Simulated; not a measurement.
# H₂BrO (doublet): from Hartree-Fock to the top rungs at distance O1–H3 along a hydrogen transfer = 0.960 Å, cc-pVDZ

How much of the correlation energy of H₂BrO (doublet) does each wave-function method recover here?

Computed with an electronic-structure code, Gaussian basis. Level: cc-pVDZ, core rule «outside noble gas», up to 15 orbitals frozen.

To be run: UHF; CCSD(T) on ROHF; CCSD(T) on UHF; BCCD(T) on ROHF; CISD; CCSDT(Q) on ROHF; CCSDT(Q) on UHF; CASSCF and MRCISD+Q, 3 electrons in 3 orbitals; CASSCF and NEVPT2, 3 electrons in 3 orbitals; CASSCF and MRCISD+Q, 15 electrons in 10 orbitals; CASSCF and NEVPT2, 15 electrons in 10 orbitals.

8 further runs of the same task are left out: 1 for a mislabelled method, 2 for a known fault of the program, 5 that didn't finish.

### Step 1. What is computed

The geometry derives from fragments relaxed apart (PBE0/def2-TZVP) and kept rigid, so it is no stationary point. A hydrogen atom is moved between rigid fragments. No spin-orbit coupling is included. The filled d shell of Br may be among the frozen orbitals whatever the setting's name suggests; the logs give the count.

4 atoms, charge 0, spin multiplicity 2.

Atoms are counted from 1 here; the program's logs count them from 0.

Bond lengths: O1–H2 0.960 Å, O1–H3 0.960 Å. Angles: H2–O1–H3 105.1°.

In the tables R marks a restricted open-shell determinant and U an unrestricted one; 'pair' is the active space of 3 electrons in 3 orbitals; 'valence' is the active space of 15 electrons in 10 orbitals; energies count from the table's Hartree-Fock row.

### Step 2. UHF

File in.yaml:

```yaml
crystal:
  periodic: [false, false, false]
  atoms:
    - {symbol: O, position_ang: [-0.966305, -0.231644, 0.000000]}
    - {symbol: H, position_ang: [-1.215614, 0.694932, 0.000000]}
    - {symbol: H, position_ang: [-0.006776, -0.231644, 0.000000]}
    - {symbol: Br, position_ang: [2.188695, -0.231644, 0.000000]}
basis:
  gaussian: {orbitals: cc-pVDZ}
magnetization: {spin_polarized: true, initial_magnetization: 1}
hamiltonian: {xc: hf}
output: {orbitals: {seedname: orbitals}}
```

Run with:

```bash
$ dft run in.yaml --threads 1 --pin off --events-out ev --progress --plain --max-ram 2393MiB
```

Output:

```text
Functional definition: HF
  name "HF"
  cite "Fock, Z. Phys. 61, 126 (1930) doi:10.1007/BF01340294"
  parent pbe
  exchange = exact_x
  correlation = 0
531 factors; integrals over basis functions are off by at most 1.4e-3 eV
mean field evaluation 1: about -72064.2371 eV, gradient 2.3e1 eV
mean field evaluation 2: about -72064.2375 eV, gradient 2.3e1 eV
mean field evaluation 4: about -72066.2787 eV, gradient 1.4e0 eV
mean field evaluation 8: about -72066.2973 eV, gradient 3.5e-4 eV
mean field evaluation 16: about -72065.3094 eV, gradient 1.1e1 eV
mean field evaluation 32: about -72065.3094 eV, gradient 1.1e1 eV
mean field evaluation 64: about -72066.2840 eV, gradient 1.1e-2 eV
mean field evaluation 96: about -72066.2830 eV, gradient 2.5e-2 eV
mean field evaluation 128: about -72066.2776 eV, gradient 1.4e0 eV
mean field -72066.29726340 eV, -2648.3875761392 hartree, gradient 4.6e-6 eV, S^2 0.755814; 4 other end points of the search recorded, 0 dependent functions left out
reference -72066.29726340 eV, -2648.3875761392 hartree; 23, 22 occupied and 28, 29 virtual orbitals, 531 factors
Total energy: -72066.29726340 eV, -2648.3875761392 hartree
```

Wall time 2.3 s (1 thread of Arm Neoverse V2, shared host).

From the report: ⟨S²⟩ of the determinant 0.756 (pure doublet: 0.75).

### Step 3. CCSD(T) on ROHF

in.yaml: that of step 2 with these lines changed.

```diff
@@ -9,4 +9,4 @@
   gaussian: {orbitals: cc-pVDZ}
-magnetization: {spin_polarized: true, initial_magnetization: 1}
-hamiltonian: {xc: hf}
-output: {orbitals: {seedname: orbitals}}
+magnetization: {spin_polarized: false, initial_magnetization: 1}
+correlation: {method: ccsd_t, electrons: outside_noble_gas}
+output: {forces: true}
```

The command is unchanged.

Output:

```text
Functional definition: HF
  name "HF"
  cite "Fock, Z. Phys. 61, 126 (1930) doi:10.1007/BF01340294"
  parent pbe
  exchange = exact_x
  correlation = 0
531 factors; integrals over basis functions are off by at most 1.4e-3 eV
mean field evaluation 1: about -72064.2191 eV, gradient 3.2e1 eV
mean field evaluation 2: about -72064.2194 eV, gradient 3.2e1 eV
mean field evaluation 4: about -72066.1835 eV, gradient 1.9e0 eV
mean field evaluation 8: about -72066.2015 eV, gradient 7.5e-4 eV
mean field evaluation 16: about -72066.1816 eV, gradient 1.9e0 eV
mean field evaluation 32: about -72066.2015 eV, gradient 1.3e-5 eV
mean field evaluation 64: about -72066.1912 eV, gradient 7.3e-2 eV
mean field evaluation 96: about -72066.1885 eV, gradient 1.1e-2 eV
mean field evaluation 128: about -72066.1885 eV, gradient 4.2e-6 eV
mean field evaluation 160: about -72066.0853 eV, gradient 2.7e-2 eV
mean field evaluation 192: about -72066.1868 eV, gradient 8.9e-2 eV
mean field evaluation 224: about -72063.1640 eV, gradient 2.3e-1 eV
mean field evaluation 256: about -72066.1876 eV, gradient 1.6e-2 eV
mean field -72066.20151168 eV, -2648.3840573285 hartree, gradient 1.6e-6 eV, S^2 0.750000; 14 other end points of the search recorded, 0 dependent functions left out
mean field evaluation 288: about -72066.2972 eV, gradient 3.5e-3 eV
mean field evaluation 320: about -72066.2903 eV, gradient 2.4e-2 eV
mean field evaluation 352: about -72066.2842 eV, gradient 3.6e-4 eV
determinant -72066.20151168 eV, -2648.3840573285 hartree, with singles and doubles -72075.01730823 eV, -2648.7080318761 hartree
determinant -72066.18851628 eV, -2648.3835797561 hartree, with singles and doubles -72075.00157189 eV, -2648.7074535761 hartree
determinant -72066.08419350 eV, -2648.3797459649 hartree, with singles and doubles -72074.93055772 eV, -2648.7048438537 hartree
determinant -72063.16415132 eV, -2648.2724363938 hartree, with singles and doubles -72072.68339830 eV, -2648.6222622683 hartree
determinant -72066.20151168 eV, -2648.3840573285 hartree, with singles and doubles -72075.01741239 eV, -2648.7080357037 hartree
determinant -72066.18851628 eV, -2648.3835797561 hartree, with singles and doubles -72075.00155678 eV, -2648.7074530209 hartree
determinant -72066.08419350 eV, -2648.3797459649 hartree, with singles and doubles -72074.93040512 eV, -2648.7048382457 hartree
15 core orbitals not correlated: weight in the atoms' cores, before any rotation towards them, 1.000 or more for the frozen orbitals, at most 0.000 for the correlated occupied ones
reference -72066.20151168 eV, -2648.3840573285 hartree; 8, 7 occupied and 28, 29 virtual orbitals, 531 factors
second order -8.13710239 eV of doubles, -0.06522183 eV of singles
cycle   1  -8.81589577 eV  change    4.9e-6 eV  update   2.2e-6
cycle   2  -8.81589401 eV  change    1.8e-6 eV  update   1.2e-6
cycle   3  -8.81589271 eV  change    1.3e-6 eV  update   6.3e-7
cycle   4  -8.81589300 eV  change   -2.8e-7 eV  update   9.2e-8
cycle   5  -8.81589322 eV  change   -2.2e-7 eV  update   4.5e-8
cycle   6  -8.81589320 eV  change    1.9e-8 eV  update   2.0e-8
cycle   7  -8.81589320 eV  change   -1.6e-9 eV  update   1.5e-8
cycle   8  -8.81589319 eV  change    7.9e-9 eV  update   1.2e-8
cycle   9  -8.81589319 eV  change   -3.9e-9 eV  update   1.1e-8
cycle  10  -8.81589320 eV  change   -3.3e-9 eV  update   7.6e-9
cycle  11  -8.81589319 eV  change    1.0e-8 eV  update   7.7e-9
cycle  12  -8.81589319 eV  change   -4.0e-9 eV  update   6.9e-9
cycle  13  -8.81589319 eV  change    2.3e-9 eV  update   6.3e-9
perturbative correction -0.11816173 eV, -0.0043423635 hartree
the calculation of the forces begins
the multipliers restart with 30 DIIS vectors
Total energy: -72075.13556660 eV, -2648.7123777911 hartree
Atom 0 at    -0.966305    -0.231644     0.000000 Å, force    -0.644787    -0.515090     0.000000 eV/Å
Atom 1 at    -1.215614     0.694932     0.000000 Å, force     0.128463     0.315804    -0.000000 eV/Å
Atom 2 at    -0.006776    -0.231644     0.000000 Å, force    -0.201807     0.196306    -0.000000 eV/Å
Atom 3 at     2.188695    -0.231644     0.000000 Å, force     0.718131     0.002980    -0.000000 eV/Å
Dipole moment:     0.344472     0.306252     0.000000 e Å
```

It took 31 s on 1 thread of Arm Neoverse V2, shared host.

From the report: correlation -8.9341 eV; T1 0.010; largest double amplitude 0.05.

### Step 4. CCSD(T) on UHF

in.yaml: that of step 3 with these lines changed.

```diff
@@ -9,3 +9,3 @@
   gaussian: {orbitals: cc-pVDZ}
-magnetization: {spin_polarized: false, initial_magnetization: 1}
+magnetization: {spin_polarized: true, initial_magnetization: 1}
 correlation: {method: ccsd_t, electrons: outside_noble_gas}
```

The command is unchanged.

Output:

```text
Functional definition: HF
  name "HF"
  cite "Fock, Z. Phys. 61, 126 (1930) doi:10.1007/BF01340294"
  parent pbe
  exchange = exact_x
  correlation = 0
531 factors; integrals over basis functions are off by at most 1.4e-3 eV
mean field evaluation 1: about -72064.2371 eV, gradient 2.3e1 eV
mean field evaluation 2: about -72064.2375 eV, gradient 2.3e1 eV
mean field evaluation 4: about -72066.2787 eV, gradient 1.4e0 eV
mean field evaluation 8: about -72066.2973 eV, gradient 3.5e-4 eV
mean field evaluation 16: about -72066.2776 eV, gradient 1.4e0 eV
mean field evaluation 32: about -72066.2973 eV, gradient 1.4e-5 eV
mean field evaluation 64: about -72066.2842 eV, gradient 1.3e-3 eV
mean field evaluation 96: about -72066.2798 eV, gradient 1.5e0 eV
mean field evaluation 128: about -72066.2763 eV, gradient 8.1e-2 eV
mean field evaluation 160: about -72066.2972 eV, gradient 5.5e-2 eV
mean field evaluation 192: about -72066.1657 eV, gradient 1.6e0 eV
mean field evaluation 224: about -72066.1822 eV, gradient 1.8e-3 eV
mean field evaluation 256: about -72066.2842 eV, gradient 2.2e-6 eV
mean field evaluation 288: about -72066.1824 eV, gradient 2.0e-2 eV
mean field -72066.29726340 eV, -2648.3875761392 hartree, gradient 8.7e-9 eV, S^2 0.755814; 15 other end points of the search recorded, 0 dependent functions left out
determinant -72066.29726340 eV, -2648.3875761392 hartree, with singles and doubles -72075.02144233 eV, -2648.7081838015 hartree
determinant -72066.28416860 eV, -2648.3870949142 hartree, with singles and doubles -72075.00575546 eV, -2648.7076073196 hartree
determinant -72066.18224730 eV, -2648.3833493756 hartree, with singles and doubles -72074.93469568 eV, -2648.7049959207 hartree
determinant -72063.65489413 eV, -2648.2904708597 hartree, with singles and doubles -72071.78498075 eV, -2648.5892460323 hartree
determinant -72063.64358160 eV, -2648.2900551316 hartree, with singles and doubles -72072.86136218 eV, -2648.6288023200 hartree
determinant -72066.29726340 eV, -2648.3875761392 hartree, with singles and doubles -72075.02158387 eV, -2648.7081890031 hartree
determinant -72066.28416860 eV, -2648.3870949142 hartree, with singles and doubles -72075.00574758 eV, -2648.7076070299 hartree
determinant -72066.18224730 eV, -2648.3833493756 hartree, with singles and doubles -72074.93455069 eV, -2648.7049905927 hartree
15 core orbitals not correlated: weight in the atoms' cores, before any rotation towards them, 1.000 or more for the frozen orbitals, at most 0.000 for the correlated occupied ones
reference -72066.29726340 eV, -2648.3875761392 hartree; 8, 7 occupied and 28, 29 virtual orbitals, 531 factors
second order -8.09274430 eV of doubles, -0.00000000 eV of singles
cycle   1  -8.72431519 eV  change    5.3e-6 eV  update   2.2e-6
cycle   2  -8.72431317 eV  change    2.0e-6 eV  update   1.2e-6
cycle   3  -8.72431182 eV  change    1.4e-6 eV  update   6.4e-7
cycle   4  -8.72431222 eV  change   -3.9e-7 eV  update   9.9e-8
cycle   5  -8.72431239 eV  change   -1.7e-7 eV  update   4.6e-8
cycle   6  -8.72431238 eV  change    8.3e-9 eV  update   2.1e-8
cycle   7  -8.72431238 eV  change    1.2e-9 eV  update   1.6e-8
cycle   8  -8.72431237 eV  change    2.6e-9 eV  update   1.3e-8
cycle   9  -8.72431238 eV  change   -9.1e-9 eV  update   1.1e-8
cycle  10  -8.72431239 eV  change   -6.8e-9 eV  update   8.4e-9
cycle  11  -8.72431239 eV  change    2.0e-9 eV  update   8.2e-9
cycle  12  -8.72431239 eV  change  -3.0e-10 eV  update   6.5e-9
cycle  13  -8.72431238 eV  change    4.1e-9 eV  update   6.1e-9
perturbative correction -0.11642526 eV, -0.0042785493 hartree
the calculation of the forces begins
the multipliers restart with 30 DIIS vectors
Total energy: -72075.13800104 eV, -2648.7124672551 hartree
Atom 0 at    -0.966305    -0.231644     0.000000 Å, force    -0.644802    -0.515074     0.000000 eV/Å
Atom 1 at    -1.215614     0.694932     0.000000 Å, force     0.128466     0.315785    -0.000000 eV/Å
Atom 2 at    -0.006776    -0.231644     0.000000 Å, force    -0.201854     0.196311    -0.000000 eV/Å
Atom 3 at     2.188695    -0.231644     0.000000 Å, force     0.718190     0.002978    -0.000000 eV/Å
Dipole moment:     0.344511     0.306250     0.000000 e Å
```

Run time: 30 s. Hardware: 1 thread of Arm Neoverse V2, shared host.

From the report: ⟨S²⟩ of the determinant 0.756 (pure doublet: 0.75); correlation -8.8407 eV; T1 0.007; largest double amplitude 0.05.

### Step 5. BCCD(T) on ROHF

in.yaml: that of step 4 with these lines changed.

```diff
@@ -9,4 +9,3 @@
   gaussian: {orbitals: cc-pVDZ}
-magnetization: {spin_polarized: true, initial_magnetization: 1}
-correlation: {method: ccsd_t, electrons: outside_noble_gas}
-output: {forces: true}
+magnetization: {spin_polarized: false, initial_magnetization: 1}
+correlation: {method: bccd_t, electrons: outside_noble_gas}
```

Same command.

Output:

```text
Functional definition: HF
  name "HF"
  cite "Fock, Z. Phys. 61, 126 (1930) doi:10.1007/BF01340294"
  parent pbe
  exchange = exact_x
  correlation = 0
531 factors; integrals over basis functions are off by at most 1.4e-3 eV
mean field evaluation 1: about -72064.2191 eV, gradient 3.2e1 eV
mean field evaluation 2: about -72064.2194 eV, gradient 3.2e1 eV
mean field evaluation 4: about -72066.1835 eV, gradient 1.9e0 eV
mean field evaluation 8: about -72066.2015 eV, gradient 7.5e-4 eV
mean field evaluation 16: about -72066.1816 eV, gradient 1.9e0 eV
mean field evaluation 32: about -72066.2015 eV, gradient 1.3e-5 eV
mean field evaluation 64: about -72066.1912 eV, gradient 7.3e-2 eV
mean field evaluation 96: about -72066.1885 eV, gradient 1.1e-2 eV
mean field evaluation 128: about -72066.1885 eV, gradient 4.2e-6 eV
mean field evaluation 160: about -72066.0853 eV, gradient 2.7e-2 eV
mean field evaluation 192: about -72066.1868 eV, gradient 8.9e-2 eV
mean field evaluation 224: about -72063.1640 eV, gradient 2.3e-1 eV
mean field evaluation 256: about -72066.1876 eV, gradient 1.6e-2 eV
mean field -72066.20151168 eV, -2648.3840573285 hartree, gradient 1.6e-6 eV, S^2 0.750000; 14 other end points of the search recorded, 0 dependent functions left out
mean field evaluation 288: about -72066.2972 eV, gradient 3.5e-3 eV
mean field evaluation 320: about -72066.2903 eV, gradient 2.4e-2 eV
mean field evaluation 352: about -72066.2842 eV, gradient 3.6e-4 eV
determinant -72066.20151168 eV, -2648.3840573285 hartree, with singles and doubles -72075.01730823 eV, -2648.7080318761 hartree
determinant -72066.18851628 eV, -2648.3835797561 hartree, with singles and doubles -72075.00157189 eV, -2648.7074535761 hartree
determinant -72066.08419350 eV, -2648.3797459649 hartree, with singles and doubles -72074.93055772 eV, -2648.7048438537 hartree
determinant -72063.16415132 eV, -2648.2724363938 hartree, with singles and doubles -72072.68339830 eV, -2648.6222622683 hartree
determinant -72066.20151168 eV, -2648.3840573285 hartree, with singles and doubles -72075.01741239 eV, -2648.7080357037 hartree
determinant -72066.18851628 eV, -2648.3835797561 hartree, with singles and doubles -72075.00155678 eV, -2648.7074530209 hartree
determinant -72066.08419350 eV, -2648.3797459649 hartree, with singles and doubles -72074.93040512 eV, -2648.7048382457 hartree
15 core orbitals not correlated: weight in the atoms' cores, before any rotation towards them, 1.000 or more for the frozen orbitals, at most 0.000 for the correlated occupied ones
reference -72066.20151168 eV, -2648.3840573285 hartree; 8, 7 occupied and 28, 29 virtual orbitals, 531 factors
second order -8.13710239 eV of doubles, -0.06522183 eV of singles
cycle   1  -8.81283616 eV  change    3.1e-3 eV  update   1.9e-3
cycle   2  -8.81298340 eV  change   -1.5e-4 eV  update   5.6e-4
cycle   3  -8.81282942 eV  change    1.5e-4 eV  update   1.7e-4
cycle   4  -8.81271230 eV  change    1.2e-4 eV  update   4.5e-5
cycle   5  -8.81271412 eV  change   -1.8e-6 eV  update   3.2e-5
cycle   6  -8.81273026 eV  change   -1.6e-5 eV  update   1.9e-5
cycle   7  -8.81273290 eV  change   -2.6e-6 eV  update   1.3e-5
perturbative correction -0.12143528 eV, -0.0044626642 hartree
Total energy: -72075.13567986 eV, -2648.7123819534 hartree
```

Run time: 10 s. Hardware: 1 thread of Arm Neoverse V2, shared host.

From the report: correlation -8.9342 eV; largest double amplitude 0.05.

### Step 6. CISD

in.yaml: that of step 5 with these lines changed.

```diff
@@ -10,2 +10,2 @@
 magnetization: {spin_polarized: false, initial_magnetization: 1}
-correlation: {method: bccd_t, electrons: outside_noble_gas}
+correlation: {active_space: {ras: {orbitals: [7, 1, 28], electrons: 15, max_holes: 2, max_particles: 2}, fixed_orbitals: true}}
```

Launched as before.

Output:

```text
Functional definition: HF
  name "HF"
  cite "Fock, Z. Phys. 61, 126 (1930) doi:10.1007/BF01340294"
  parent pbe
  exchange = exact_x
  correlation = 0
531 factors; integrals over basis functions are off by at most 1.4e-3 eV
mean field evaluation 1: about -72064.2191 eV, gradient 3.2e1 eV
mean field evaluation 2: about -72064.2194 eV, gradient 3.2e1 eV
mean field evaluation 4: about -72066.1835 eV, gradient 1.9e0 eV
mean field evaluation 8: about -72066.2015 eV, gradient 7.5e-4 eV
mean field evaluation 16: about -72066.1881 eV, gradient 4.1e-2 eV
mean field evaluation 32: about -72066.1884 eV, gradient 4.7e-2 eV
mean field evaluation 64: about -72066.2007 eV, gradient 7.6e-3 eV
mean field evaluation 96: about -72066.0804 eV, gradient 1.1e0 eV
mean field -72066.20151168 eV, -2648.3840573285 hartree, gradient 1.6e-6 eV, S^2 0.750000; 10 other end points of the search recorded, 0 dependent functions left out
reference -72066.20151168 eV, -2648.3840573285 hartree; 23, 22 occupied and 28, 29 virtual orbitals, 531 factors
state -72074.34057715 eV, -2648.6831624676 hartree
Total energy: -72074.34057715 eV, -2648.6831624676 hartree
```

Wall time 6.5 s (1 thread of Arm Neoverse V2, shared host).

From the report: 53,066 determinants.

### Step 7. CCSDT(Q) on ROHF

in.yaml: that of step 6 with these lines changed.

```diff
@@ -10,2 +10,2 @@
 magnetization: {spin_polarized: false, initial_magnetization: 1}
-correlation: {active_space: {ras: {orbitals: [7, 1, 28], electrons: 15, max_holes: 2, max_particles: 2}, fixed_orbitals: true}}
+correlation: {method: ccsdt_q, electrons: outside_noble_gas}
```

The command is unchanged.

Output:

```text
Functional definition: HF
  name "HF"
  cite "Fock, Z. Phys. 61, 126 (1930) doi:10.1007/BF01340294"
  parent pbe
  exchange = exact_x
  correlation = 0
908 factors; integrals over basis functions are off by at most 1.5e-7 eV
mean field evaluation 1: about -72064.2023 eV, gradient 3.2e1 eV
mean field evaluation 2: about -72064.2195 eV, gradient 3.2e1 eV
mean field evaluation 4: about -72066.1805 eV, gradient 1.9e0 eV
mean field evaluation 8: about -72066.2014 eV, gradient 1.3e-1 eV
mean field evaluation 16: about -72066.1605 eV, gradient 1.9e0 eV
mean field evaluation 32: about -72066.1521 eV, gradient 2.9e0 eV
mean field evaluation 64: about -72066.1913 eV, gradient 7.3e-2 eV
mean field evaluation 96: about -72066.1991 eV, gradient 6.6e-1 eV
mean field evaluation 128: about -72066.1886 eV, gradient 9.6e-7 eV
mean field evaluation 160: about -72066.1856 eV, gradient 6.2e-1 eV
mean field evaluation 192: about -72066.0842 eV, gradient 1.4e-2 eV
mean field evaluation 224: about -72066.1868 eV, gradient 3.5e-2 eV
mean field evaluation 256: about -72063.2109 eV, gradient 3.3e0 eV
mean field evaluation 288: about -72066.0843 eV, gradient 1.5e-2 eV
mean field -72066.20154952 eV, -2648.3840587191 hartree, gradient 4.9e-6 eV, S^2 0.750000; 13 other end points of the search recorded, 0 dependent functions left out
mean field evaluation 320: about -72065.4454 eV, gradient 8.2e0 eV
mean field evaluation 352: about -72066.2943 eV, gradient 6.1e-2 eV
mean field evaluation 384: about -72066.1816 eV, gradient 5.7e-1 eV
mean field evaluation 416: about -72066.2813 eV, gradient 3.5e-2 eV
determinant -72066.20154952 eV, -2648.3840587191 hartree, with singles and doubles -72075.01735089 eV, -2648.7080334437 hartree
determinant -72066.18855419 eV, -2648.3835811494 hartree, with singles and doubles -72075.00161431 eV, -2648.7074551352 hartree
determinant -72066.08423835 eV, -2648.3797476130 hartree, with singles and doubles -72074.93060607 eV, -2648.7048456304 hartree
determinant -72063.16418251 eV, -2648.2724375403 hartree, with singles and doubles -72072.68350185 eV, -2648.6222660734 hartree
determinant -72066.20154952 eV, -2648.3840587191 hartree, with singles and doubles -72075.01745484 eV, -2648.7080372637 hartree
determinant -72066.18855419 eV, -2648.3835811494 hartree, with singles and doubles -72075.00159908 eV, -2648.7074545756 hartree
determinant -72066.08423835 eV, -2648.3797476130 hartree, with singles and doubles -72074.93045264 eV, -2648.7048399919 hartree
15 core orbitals not correlated: weight in the atoms' cores, before any rotation towards them, 1.000 or more for the frozen orbitals, at most 0.000 for the correlated occupied ones
reference -72066.20154952 eV, -2648.3840587191 hartree; 8, 7 occupied and 28, 29 virtual orbitals, 908 factors
second order -8.13712823 eV of doubles, -0.06522195 eV of singles
cycle   1  -8.62975376 eV  change   -4.3e-1 eV  update   5.2e-2
cycle   2  -8.89006506 eV  change   -2.6e-1 eV  update   1.8e-2
cycle   3  -8.94544628 eV  change   -5.5e-2 eV  update   9.0e-3
cycle   4  -8.94355814 eV  change    1.9e-3 eV  update   2.6e-3
cycle   5  -8.94288169 eV  change    6.8e-4 eV  update   2.7e-3
cycle   6  -8.94322681 eV  change   -3.5e-4 eV  update   1.7e-3
cycle   7  -8.94341250 eV  change   -1.9e-4 eV  update   1.1e-3
cycle   8  -8.94355652 eV  change   -1.4e-4 eV  update   4.0e-4
cycle   9  -8.94359268 eV  change   -3.6e-5 eV  update   1.9e-4
cycle  10  -8.94355340 eV  change    3.9e-5 eV  update   7.2e-5
cycle  11  -8.94351178 eV  change    4.2e-5 eV  update   3.3e-5
cycle  12  -8.94353751 eV  change   -2.6e-5 eV  update   1.7e-5
cycle  13  -8.94354563 eV  change   -8.1e-6 eV  update   8.0e-6
cycle  14  -8.94355207 eV  change   -6.4e-6 eV  update   4.4e-6
cycle  15  -8.94355397 eV  change   -1.9e-6 eV  update   1.9e-6
cycle  16  -8.94355348 eV  change    4.9e-7 eV  update   9.4e-7
perturbative correction -0.01739369 eV, -0.0006392062 hartree
Total energy: -72075.16249669 eV, -2648.7133674534 hartree
```

Wall time 46 s (1 thread of Arm Neoverse V2, shared host); peak memory 0.76 GiB.

From the report: correlation -8.9609 eV; T1 0.010; largest double amplitude 0.05.

[end of part 1 of 2]
